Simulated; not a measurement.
**Cl₂GeHO radical: single points with varied inputs**

How do the results and run time of Cl₂GeHO radical respond when the settings are drawn wide?

Program: an electronic-structure code, Gaussian basis. Level of theory: the settings change from run to run. These are calculated values, not measurements.

### 1 The relaxed structure

An earlier PBE0-D4 in a triple-zeta def2 set relaxation fixed the geometry.

SMILES `[OH][Ge]([Cl])[Cl]`, 5 atoms, charge 0, spin multiplicity 2.

Atoms are counted from 1 here; the program's logs count them from 0.

Bond lengths: O1–Ge2 1.769 Å, O1–H5 0.963 Å, Ge2–Cl3 2.167 Å, Ge2–Cl4 2.147 Å. Angles: Ge2–O1–H5 112.0°, O1–Ge2–Cl3 108.1°, O1–Ge2–Cl4 105.2°, Cl3–Ge2–Cl4 110.5°.

Geometry (Å):

```xyz
5
Cl2GeHO
O    -0.0722    1.2819   -0.1990
Ge   -0.4349   -0.3373    0.4133
Cl    1.4395   -1.3924    0.6752
Cl   -1.6145   -1.2693   -1.1198
H     0.7319    1.6434    0.1890
```

### 2 r2SCAN/def2-TZVPD

Set apart from the defaults: high accuracy.

File in.yaml:

```yaml
crystal:
  periodic: [false, false, false]
  atoms:
    - {symbol: O, position_ang: [-0.072243, 1.281876, -0.199022]}
    - {symbol: Ge, position_ang: [-0.434880, -0.337306, 0.413289]}
    - {symbol: Cl, position_ang: [1.439541, -1.392443, 0.675183]}
    - {symbol: Cl, position_ang: [-1.614484, -1.269266, -1.119823]}
    - {symbol: H, position_ang: [0.731866, 1.643438, 0.188973]}
basis:
  gaussian: {orbitals: def2-TZVPD}
magnetization: {spin_polarized: true, initial_magnetization: 1}
hamiltonian: {xc: {name: r2SCAN}}
accuracy: high
output: {forces: true}
```

The run is started by

```
$ dft run in.yaml --threads 4 --pin off --events-out ev --progress --plain --max-ram 10444MiB
```

The log of the run:

```text
Functional definition: r2SCAN
  name "r2SCAN"
  cite "Furness, Kaplan, Ning, Perdew & Sun, J. Phys. Chem. Lett. 11, 8208 (2020) doi:10.1021/acs.jpclett.0c02405"
  cite "Furness, Kaplan, Ning, Perdew & Sun, J. Phys. Chem. Lett. 11, 9248 (2020) doi:10.1021/acs.jpclett.0c03077"
  parent r2scan
  parameter k0 = 0.174
  parameter k1 = 0.065
  parameter a1 = 4.9479
  exchange = r2scan_x(k0 = k0, k1 = k1, a1 = a1)
  correlation = r2scan_c
2972 factors; integrals over basis functions are off by at most 4.4e-9 eV
mean field evaluation 1: about -83621.6717 eV, gradient 4.5e1 eV
mean field evaluation 2: about -83558.1189 eV, gradient 1.2e2 eV
mean field evaluation 4: about -83627.7112 eV, gradient 1.0e1 eV
mean field evaluation 8: about -83628.1442 eV, gradient 2.4e-1 eV
mean field evaluation 16: about -83628.1444 eV, gradient 2.5e-4 eV
mean field -83628.14443652 eV, -3073.2776228501 hartree, gradient 2.9e-8 eV, S^2 0.754140; 0 other end points of the search recorded, 0 dependent functions left out
the calculation of the forces begins
reference -83628.14444664 eV, -3073.2776232218 hartree; 38, 37 occupied and 157, 158 virtual orbitals, 2972 factors
Total energy: -83628.14444664 eV, -3073.2776232218 hartree
Atom 0 at    -0.072243     1.281876    -0.199022 Å, force    -0.137269     0.046690    -0.159202 eV/Å
Atom 1 at    -0.434880    -0.337306     0.413289 Å, force    -0.052049    -0.058460     0.129938 eV/Å
Atom 2 at     1.439541    -1.392443     0.675183 Å, force     0.070937    -0.040099     0.002770 eV/Å
Atom 3 at    -1.614484    -1.269266    -1.119823 Å, force    -0.033948    -0.014475    -0.060577 eV/Å
Atom 4 at     0.731866     1.643438     0.188973 Å, force     0.152329     0.066344     0.087070 eV/Å
Dipole moment:     0.097687     0.220368     0.299297 e Å
```

It took 26 s on 4 threads of Arm Neoverse V1, shared host; peak memory 1.1 GiB.

Largest force 0.215 eV/Å, dipole 1.85 D, ⟨S²⟩ 0.754.

### 3 BLYP/def2-mTZVP

Options: atoms shaken by 0.15 Å, finite nuclei, relativity set to none.

File in.yaml:

```yaml
crystal:
  periodic: [false, false, false]
  atoms:
    - {symbol: O, position_ang: [0.026827, 1.241666, -0.063969]}
    - {symbol: Ge, position_ang: [-0.289050, -0.511707, 0.327238]}
    - {symbol: Cl, position_ang: [1.364978, -1.562551, 0.820645]}
    - {symbol: Cl, position_ang: [-1.557159, -1.349500, -0.933090]}
    - {symbol: H, position_ang: [0.448741, 1.713393, 0.164804]}
basis:
  gaussian: {orbitals: def2-mTZVP, nuclear_model: gaussian}
magnetization: {spin_polarized: true, initial_magnetization: 1}
hamiltonian: {xc: {name: BLYP}, pseudopotentials: {relativity: none}}
output: {forces: true}
```

The command is unchanged.

The log of the run:

```text
Functional definition: BLYP
  name "BLYP"
  cite "Becke, Phys. Rev. A 38, 3098 (1988) doi:10.1103/PhysRevA.38.3098"
  cite "Lee, Yang & Parr, Phys. Rev. B 37, 785 (1988) doi:10.1103/PhysRevB.37.785"
  parameter beta = 0.0042
  parameter a = 0.04918
  parameter b = 0.132
  parameter c = 0.2533
  parameter d = 0.349
  exchange = b88_x(beta = beta)
  correlation = lyp_c(a = a, b = b, c = c, d = d)
997 factors; their error is unknown
mean field evaluation 1: about -83613.1506 eV, gradient 6.3e1 eV
mean field evaluation 2: about -83466.1518 eV, gradient 1.5e2 eV
mean field evaluation 4: about -83623.7292 eV, gradient 1.9e1 eV
mean field evaluation 8: about -83625.2032 eV, gradient 1.9e-1 eV
mean field evaluation 16: about -83625.1722 eV, gradient 7.9e-4 eV
mean field -83625.17216275 eV, -3073.1683938037 hartree, gradient 3.3e-5 eV, S^2 0.751013; 0 other end points of the search recorded, 0 dependent functions left out
the calculation of the forces begins
reference -83625.17248128 eV, -3073.1684055094 hartree; 38, 37 occupied and 69, 70 virtual orbitals, 997 factors
Total energy: -83625.17248128 eV, -3073.1684055094 hartree
Atom 0 at     0.026827     1.241666    -0.063969 Å, force   -29.805558   -32.807285   -16.974780 eV/Å
Atom 1 at    -0.289050    -0.511707     0.327238 Å, force    -0.345317     4.935957     3.923005 eV/Å
Atom 2 at     1.364978    -1.562551     0.820645 Å, force     3.556562    -2.152322     0.538763 eV/Å
Atom 3 at    -1.557159    -1.349500    -0.933090 Å, force    -3.007803    -2.074790    -3.806885 eV/Å
Atom 4 at     0.448741     1.713393     0.164804 Å, force    29.602116    32.098440    16.319897 eV/Å
Dipole moment:     0.074272     0.013583     0.085556 e Å
```

Run time: 1.6 s. Hardware: 4 threads of Arm Neoverse V1, shared host.

Largest force 47.464 eV/Å, dipole 0.55 D, ⟨S²⟩ 0.751.

### 4 r2SCANh/cc-pVTZ-DK

Options: multiplicity 4, D4 dispersion, high accuracy.

File in.yaml:

```yaml
crystal:
  periodic: [false, false, false]
  atoms:
    - {symbol: O, position_ang: [-0.072243, 1.281876, -0.199022]}
    - {symbol: Ge, position_ang: [-0.434880, -0.337306, 0.413289]}
    - {symbol: Cl, position_ang: [1.439541, -1.392443, 0.675183]}
    - {symbol: Cl, position_ang: [-1.614484, -1.269266, -1.119823]}
    - {symbol: H, position_ang: [0.731866, 1.643438, 0.188973]}
basis:
  gaussian: {orbitals: cc-pVTZ-DK}
magnetization: {spin_polarized: true, initial_magnetization: 3}
hamiltonian: {xc: {name: r2SCANh}, dispersion: d4}
accuracy: high
output: {forces: true}
```

Launched as before.

The log of the run:

```text
Functional definition: r2SCANh
  name "r2SCANh"
  cite "Bursch, Neugebauer, Ehlert & Grimme, J. Chem. Phys. 156, 134105 (2022) doi:10.1063/5.0086040"
  cite "Furness, Kaplan, Ning, Perdew & Sun, J. Phys. Chem. Lett. 11, 8208 (2020) doi:10.1021/acs.jpclett.0c02405"
  cite "Furness, Kaplan, Ning, Perdew & Sun, J. Phys. Chem. Lett. 11, 9248 (2020) doi:10.1021/acs.jpclett.0c03077"
  parent r2scan
  parameter a = 0.1
  parameter k0 = 0.174
  parameter k1 = 0.065
  parameter a1 = 4.9479
  exchange = (1 - a)*r2scan_x(k0 = k0, k1 = k1, a1 = a1) + a*exact_x
  correlation = r2scan_c
2478 factors; integrals over basis functions are off by at most 4.4e-9 eV
mean field evaluation 1: about -84285.1564 eV, gradient 4.3e1 eV
mean field evaluation 2: about -84187.5656 eV, gradient 1.3e2 eV
mean field evaluation 4: about -84284.9547 eV, gradient 3.5e1 eV
mean field evaluation 8: about -84292.0735 eV, gradient 5.4e0 eV
mean field evaluation 16: about -84292.3590 eV, gradient 2.8e-1 eV
mean field evaluation 32: about -84292.3595 eV, gradient 5.4e-4 eV
mean field evaluation 64: about -84291.7248 eV, gradient 6.5e0 eV
mean field evaluation 96: about -84292.2637 eV, gradient 9.7e-1 eV
mean field -84292.35946693 eV, -3097.6870749965 hartree, gradient 5.4e-8 eV, S^2 3.759476; 10 other end points of the search recorded, 0 dependent functions left out
the calculation of the forces begins
reference -84292.35946939 eV, -3097.6870750868 hartree; 39, 36 occupied and 116, 119 virtual orbitals, 2478 factors
Total energy: -84292.39529285 eV, -3097.6883915745 hartree
Relativity: scalar
Atom 0 at    -0.072243     1.281876    -0.199022 Å, force     0.254631     1.230444    -0.296251 eV/Å
Atom 1 at    -0.434880    -0.337306     0.413289 Å, force    -0.390056     1.358550     1.578709 eV/Å
Atom 2 at     1.439541    -1.392443     0.675183 Å, force     3.242171    -1.392555     1.193366 eV/Å
Atom 3 at    -1.614484    -1.269266    -1.119823 Å, force    -2.953040    -1.278152    -2.563228 eV/Å
Atom 4 at     0.731866     1.643438     0.188973 Å, force    -0.153707     0.081714     0.087405 eV/Å
Dipole moment:     0.156090     0.070140     0.104430 e Å
```

It took 96 s on 4 threads of Arm Neoverse V1, shared host; peak memory 1.3 GiB.

Largest force 4.114 eV/Å, dipole 0.96 D, ⟨S²⟩ 3.759.

### 5 PBE-QIDH/pcseg-2

Options: charge +1, multiplicity 1, a point charge of 1.00 e beside it.

in.yaml: that of step 4 with these lines changed.

```diff
@@ -9,6 +9,4 @@
 basis:
-  gaussian: {orbitals: cc-pVTZ-DK}
-magnetization: {spin_polarized: true, initial_magnetization: 3}
-hamiltonian: {xc: {name: r2SCANh}, dispersion: d4}
-accuracy: high
-output: {forces: true}
+  gaussian: {orbitals: pcseg-2, point_charges: [{charge: 1.00, position_ang: [6.087, -0.766, 0.257]}]}
+total_charge: 1
+hamiltonian: {xc: {name: PBE-QIDH}}
```

The command is unchanged.

The log of the run:

```text
Functional definition: PBE-QIDH
  name "PBE-QIDH"
  cite "Brémond, Sancho-García, Pérez-Jiménez & Adamo, J. Chem. Phys. 141, 031101 (2014) doi:10.1063/1.4890314"
  cite "Perdew, Burke & Ernzerhof, Phys. Rev. Lett. 77, 3865 (1996) doi:10.1103/PhysRevLett.77.3865"
  parameter a = 3^(-1/3)
  parameter c = 1/3
  exchange = (1 - a)*pbe_x + a*exact_x
  correlation = (1 - c)*pbe_c + c*(mp2_os + mp2_ss)
1001 factors; integrals over basis functions are off by at most 7.9e-4 eV
mean field evaluation 1: about -83572.2521 eV, gradient 6.3e1 eV
mean field evaluation 2: about -83572.3303 eV, gradient 6.3e1 eV
mean field evaluation 4: about -83579.4873 eV, gradient 1.1e1 eV
mean field evaluation 8: about -83579.7602 eV, gradient 9.4e-1 eV
mean field evaluation 16: about -83579.7652 eV, gradient 1.7e-3 eV
mean field -83579.76515757 eV, -3071.4997171410 hartree, gradient 7.2e-6 eV, S^2 0.000000; 0 other end points of the search recorded, 0 dependent functions left out
20 core orbitals not correlated: weight in the atoms' cores, before any rotation towards them, 1.000 or more for the frozen orbitals, at most 0.000 for the correlated occupied ones
reference -83579.76516845 eV, -3071.4997175409 hartree; 17, 17 occupied and 118, 118 virtual orbitals, 1001 factors
second order -23.53915811 eV of doubles, -0.00000000 eV of singles
Total energy: -83587.61155449 eV, -3071.7880669093 hartree
```

It took 3.2 s on 4 threads of Arm Neoverse V1, shared host; peak memory 0.31 GiB.

### 6 B97M-V/def2-mTZVP

This run has restricted open-shell orbitals, atoms shaken by 0.03 Å, high accuracy.

File in.yaml:

```yaml
crystal:
  periodic: [false, false, false]
  atoms:
    - {symbol: O, position_ang: [-0.009391, 1.305022, -0.192846]}
    - {symbol: Ge, position_ang: [-0.445320, -0.390099, 0.397471]}
    - {symbol: Cl, position_ang: [1.437884, -1.415289, 0.669143]}
    - {symbol: Cl, position_ang: [-1.633530, -1.267358, -1.107532]}
    - {symbol: H, position_ang: [0.736384, 1.674028, 0.152895]}
basis:
  gaussian: {orbitals: def2-mTZVP}
magnetization: {spin_polarized: false, initial_magnetization: 1}
hamiltonian: {xc: {name: B97M-V}}
accuracy: high
```

The command is unchanged.

The log of the run:

```text
Functional definition: B97M-V
  name "B97M-V"
  cite "Mardirossian & Head-Gordon, J. Chem. Phys. 142, 074111 (2015) doi:10.1063/1.4907719"
  cite "Becke, J. Chem. Phys. 107, 8554 (1997) doi:10.1063/1.475007"
  cite "Vydrov & Van Voorhis, J. Chem. Phys. 133, 244103 (2010) doi:10.1063/1.3521275"
  # Of w^i u^j: cxij and so on, Table III.
  parameter cx00 = 1.000
  parameter cx01 = 1.308
  parameter cx02 = 1.901
  parameter cx10 = 0.416
  parameter cx11 = 3.070
  parameter css00 = 1.000
  parameter css02 = -1.855
  parameter css10 = -5.668
  parameter css32 = -20.497
  parameter css42 = -20.364
  parameter cos00 = 1.000
  parameter cos01 = 1.573
  parameter cos03 = -6.298
  parameter cos10 = 2.535
  parameter cos32 = -6.427
  parameter b = 6.0
  parameter c = 0.01
  gx(w, u) = cx00 + cx01*u + cx02*u^2 + (cx10 + cx11*u)*w
  gss(w, u) = css00 + css02*u^2 + css10*w + (css32*w^3 + css42*w^4)*u^2
  gos(w, u) = cos00 + cos01*u + cos03*u^3 + cos10*w + cos32*w^3*u^2
  exchange = spin_sum(e_x_unif_s*gx(b97_w, b97_u_x))
  correlation = spin_sum(e_c_pw_mod_same_spin*gss(b97_w, b97_u_same))
      + integral(e_c_pw_mod_opposite_spin*gos(b97_w_opposite, b97_u_opposite)) + vv10(b, c)
1939 factors; integrals over basis functions are off by at most 4.5e-9 eV
mean field evaluation 1: about -83605.3144 eV, gradient 6.3e1 eV
mean field evaluation 2: about -83605.3140 eV, gradient 6.3e1 eV
mean field evaluation 4: about -83610.5132 eV, gradient 2.3e1 eV
mean field evaluation 8: about -83612.3361 eV, gradient 2.8e-1 eV
mean field evaluation 16: about -83612.3361 eV, gradient 1.9e-4 eV
mean field -83612.33611524 eV, -3072.6966777581 hartree, gradient 5.9e-8 eV, S^2 0.750000; 0 other end points of the search recorded, 0 dependent functions left out
reference -83612.33611972 eV, -3072.6966779228 hartree; 38, 37 occupied and 69, 70 virtual orbitals, 1939 factors
Total energy: -83612.33611972 eV, -3072.6966779228 hartree
```

It took 26 s on 4 threads of Arm Neoverse V1, shared host; peak memory 0.84 GiB.

### 7 SPW92/def2-TZVP

This run has coordinates scaled by 1.05, finite nuclei, a point charge of 2.00 e beside it, high accuracy.

File in.yaml:

```yaml
crystal:
  periodic: [false, false, false]
  atoms:
    - {symbol: O, position_ang: [-0.075855, 1.345969, -0.208973]}
    - {symbol: Ge, position_ang: [-0.456624, -0.354171, 0.433953]}
    - {symbol: Cl, position_ang: [1.511518, -1.462065, 0.708942]}
    - {symbol: Cl, position_ang: [-1.695208, -1.332729, -1.175814]}
    - {symbol: H, position_ang: [0.768459, 1.725610, 0.198422]}
basis:
  gaussian: {orbitals: def2-TZVP, nuclear_model: gaussian, point_charges: [{charge: 2.00, position_ang: [5.653, -0.407, 0.556]}]}
magnetization: {spin_polarized: true, initial_magnetization: 1}
hamiltonian: {xc: {name: SPW92}}
accuracy: high
```

Launched as before.

The log of the run:

```text
Functional definition: SPW92
  name "SPW92"
  cite "Dirac, Proc. Camb. Phil. Soc. 26, 376 (1930) doi:10.1017/S0305004100016108"
  cite "Slater, Phys. Rev. 81, 385 (1951) doi:10.1103/PhysRev.81.385"
  cite "Perdew & Wang, Phys. Rev. B 45, 13244 (1992) doi:10.1103/PhysRevB.45.13244"
  exchange = slater_x
  correlation = pw_c
2506 factors; integrals over basis functions are off by at most 6.4e-9 eV
mean field evaluation 1: about -83441.3263 eV, gradient 4.9e1 eV
mean field evaluation 2: about -83328.3515 eV, gradient 1.4e2 eV
mean field evaluation 4: about -83447.9422 eV, gradient 1.9e1 eV
mean field evaluation 8: about -83449.3713 eV, gradient 3.7e-1 eV
mean field evaluation 16: about -83449.3674 eV, gradient 2.2e-4 eV
mean field evaluation 32: about -83448.2286 eV, gradient 2.9e0 eV
mean field -83449.36741099 eV, -3066.7076883412 hartree, gradient 3.2e-8 eV, S^2 0.751244; 2 other end points of the search recorded, 0 dependent functions left out
reference -83449.36741377 eV, -3066.7076884434 hartree; 38, 37 occupied and 121, 122 virtual orbitals, 2506 factors
Total energy: -83449.36741377 eV, -3066.7076884434 hartree
```

Wall time 4 s (4 threads of Arm Neoverse V1, shared host); peak memory 0.54 GiB.

⟨S²⟩ 0.751.

### 8 RPA/cc-pVDZ

Options: atoms shaken by 0.08 Å, correlated electrons set to all.

File in.yaml:

```yaml
crystal:
  periodic: [false, false, false]
  atoms:
    - {symbol: O, position_ang: [0.010437, 1.337044, -0.234648]}
    - {symbol: Ge, position_ang: [-0.380515, -0.435703, 0.333609]}
    - {symbol: Cl, position_ang: [1.583804, -1.475981, 0.618865]}
    - {symbol: Cl, position_ang: [-1.726734, -1.292460, -1.166960]}
    - {symbol: H, position_ang: [0.962511, 1.580945, 0.190171]}
basis:
  gaussian: {orbitals: cc-pVDZ}
magnetization: {spin_polarized: true, initial_magnetization: 1}
hamiltonian: {xc: {name: PBE}}
correlation: {method: rpa, electrons: all}
```

The command is unchanged.

The log of the run:

```text
Functional definition: PBE
  name "PBE"
  cite "Perdew, Burke & Ernzerhof, Phys. Rev. Lett. 77, 3865 (1996) doi:10.1103/PhysRevLett.77.3865"
  parent pbe
  parameter kappa = 0.804
  parameter beta = 0.06672455060314922
  exchange = pbe_x(kappa = kappa, mu = beta*pi^2/3)
  correlation = pbe_c(beta = beta)
889 factors; integrals over basis functions are off by at most 1.4e-3 eV
mean field evaluation 1: about -83601.1697 eV, gradient 4.0e1 eV
mean field evaluation 2: about -83601.1690 eV, gradient 4.0e1 eV
mean field evaluation 4: about -83604.7058 eV, gradient 2.0e1 eV
mean field evaluation 8: about -83607.3345 eV, gradient 2.1e-1 eV
mean field evaluation 16: about -83607.3338 eV, gradient 2.4e-4 eV
mean field evaluation 32: about -83596.0395 eV, gradient 1.7e1 eV
mean field -83607.33382630 eV, -3072.5128470303 hartree, gradient 6.2e-6 eV, S^2 0.752093; 1 other end points of the search recorded, 0 dependent functions left out
reference -83533.39254413 eV, -3069.7955550296 hartree; 38, 37 occupied and 44, 45 virtual orbitals, 889 factors
Total energy: -83558.50555343 eV, -3070.7184410993 hartree
```

Run time: 2.5 s. Hardware: 4 threads of Arm Neoverse V1, shared host.

⟨S²⟩ 0.752.

### 9 RPA/aug-cc-pVDZ

File in.yaml:

```yaml
crystal:
  periodic: [false, false, false]
  atoms:
    - {symbol: O, position_ang: [-0.072243, 1.281876, -0.199022]}
    - {symbol: Ge, position_ang: [-0.434880, -0.337306, 0.413289]}
    - {symbol: Cl, position_ang: [1.439541, -1.392443, 0.675183]}
    - {symbol: Cl, position_ang: [-1.614484, -1.269266, -1.119823]}
    - {symbol: H, position_ang: [0.731866, 1.643438, 0.188973]}
basis:
  gaussian: {orbitals: aug-cc-pVDZ}
magnetization: {spin_polarized: true, initial_magnetization: 1}
hamiltonian: {xc: {name: HF}}
correlation: {method: rpa}
```

Launched as before.

The log of the run:

```text
Functional definition: HF
  name "HF"
  cite "Fock, Z. Phys. 61, 126 (1930) doi:10.1007/BF01340294"
  parent pbe
  exchange = exact_x
  correlation = 0
1244 factors; integrals over basis functions are off by at most 6.8e-4 eV
mean field evaluation 1: about -83532.7504 eV, gradient 2.7e1 eV
mean field evaluation 2: about -83532.7530 eV, gradient 2.7e1 eV
mean field evaluation 4: about -83536.0903 eV, gradient 2.6e0 eV
mean field evaluation 8: about -83536.2030 eV, gradient 1.8e-1 eV
mean field -83536.20406420 eV, -3069.8988764866 hartree, gradient 1.8e-6 eV, S^2 0.759321; 0 other end points of the search recorded, 0 dependent functions left out
20 core orbitals not correlated: weight in the atoms' cores, before any rotation towards them, 1.000 or more for the frozen orbitals, at most 0.000 for the correlated occupied ones
reference -83536.20406420 eV, -3069.8988764866 hartree; 18, 17 occupied and 84, 85 virtual orbitals, 1244 factors
Total energy: -83553.90931742 eV, -3070.5495325413 hartree
```

Wall time 2.4 s (4 threads of Arm Neoverse V1, shared host); peak memory 0.42 GiB.

⟨S²⟩ 0.759.

### 10 SVWN5/def2-mTZVPP

This run has restricted open-shell orbitals, high accuracy.

in.yaml: that of step 9 with these lines changed.

```diff
@@ -9,5 +9,6 @@
 basis:
-  gaussian: {orbitals: aug-cc-pVDZ}
-magnetization: {spin_polarized: true, initial_magnetization: 1}
-hamiltonian: {xc: {name: HF}}
-correlation: {method: rpa}
+  gaussian: {orbitals: def2-mTZVPP}
+magnetization: {spin_polarized: false, initial_magnetization: 1}
+hamiltonian: {xc: {name: SVWN5}}
+accuracy: high
+output: {forces: true}
```

The command is unchanged.

The log of the run:

```text
Functional definition: SVWN5
  name "SVWN5"
  cite "Dirac, Proc. Camb. Phil. Soc. 26, 376 (1930) doi:10.1017/S0305004100016108"
  cite "Slater, Phys. Rev. 81, 385 (1951) doi:10.1103/PhysRev.81.385"
  cite "Vosko, Wilk & Nusair, Can. J. Phys. 58, 1200 (1980) doi:10.1139/p80-159"
  exchange = slater_x
  correlation = vwn5_c
2146 factors; integrals over basis functions are off by at most 4.4e-9 eV
mean field evaluation 1: about -83442.8830 eV, gradient 6.7e1 eV
mean field evaluation 2: about -83442.8861 eV, gradient 6.7e1 eV
mean field evaluation 4: about -83446.8048 eV, gradient 3.3e1 eV
mean field evaluation 8: about -83449.8752 eV, gradient 2.7e-1 eV
mean field evaluation 16: about -83449.8750 eV, gradient 1.1e-3 eV
mean field evaluation 32: about -83439.0863 eV, gradient 6.9e1 eV
mean field -83449.87497209 eV, -3066.7263408674 hartree, gradient 1.2e-8 eV, S^2 0.750000; 1 other end points of the search recorded, 0 dependent functions left out
the calculation of the forces begins
reference -83449.87497455 eV, -3066.7263409578 hartree; 38, 37 occupied and 81, 82 virtual orbitals, 2146 factors
Total energy: -83449.87497455 eV, -3066.7263409578 hartree
Atom 0 at    -0.072243     1.281876    -0.199022 Å, force    -0.586431    -0.154421    -0.386980 eV/Å
Atom 1 at    -0.434880    -0.337306     0.413289 Å, force    -0.100606    -0.049823     0.199986 eV/Å
Atom 2 at     1.439541    -1.392443     0.675183 Å, force     0.124286    -0.052340     0.003933 eV/Å
Atom 3 at    -1.614484    -1.269266    -1.119823 Å, force    -0.061436    -0.028842    -0.113017 eV/Å
Atom 4 at     0.731866     1.643438     0.188973 Å, force     0.624188     0.285426     0.296077 eV/Å
Dipole moment:     0.109532     0.240970     0.287445 e Å
```

It took 3.9 s on 4 threads of Arm Neoverse V1, shared host; peak memory 0.35 GiB.

Largest force 0.747 eV/Å, dipole 1.88 D.

### 11 The runs in one table

```csv
level,charge,multiplicity,geometry,functions,energy (eV),time
r2SCAN/def2-TZVPD,0,2,relaxed,195,-83628.144,26 s
BLYP/def2-mTZVP,0,2,shaken,107,-83625.172,1.6 s
r2SCANh/cc-pVTZ-DK,0,4,relaxed,155,-84292.395,96 s
PBE-QIDH/pcseg-2,1,1,"relaxed, point charge",155,-83587.612,3.2 s
B97M-V/def2-mTZVP,0,2,shaken,107,-83612.336,26 s
SPW92/def2-TZVP,0,2,"scaled, point charge",159,-83449.367,4 s
RPA/cc-pVDZ,0,2,shaken,82,-83558.506,2.5 s
RPA/aug-cc-pVDZ,0,2,relaxed,122,-83553.909,2.4 s
SVWN5/def2-mTZVPP,0,2,relaxed,119,-83449.875,3.9 s
```

### 12 Outcome

| quantity | value |
| --- | --- |
| runs | 9 |
| quickest | BLYP/def2-mTZVP, 1.6 s |
| slowest | r2SCANh/cc-pVTZ-DK, 96 s |
| spread of total energies, same state and geometry | 178.3 eV |
| dipole, same state and geometry | 1.85 to 1.88 D |

r2SCANh/cc-pVTZ-DK took 62 times as long as BLYP/def2-mTZVP. The jobs differ in tasks and options as well as level. The totals spread over 178 eV; they can't be compared across methods or bases. At the PBE0-D4/def2-TZVP geometry and in the same state, runs without warnings or point charges leave forces up to 0.75 eV/Å (SVWN5/def2-mTZVPP), against 47.5 eV/Å where the atoms were moved.
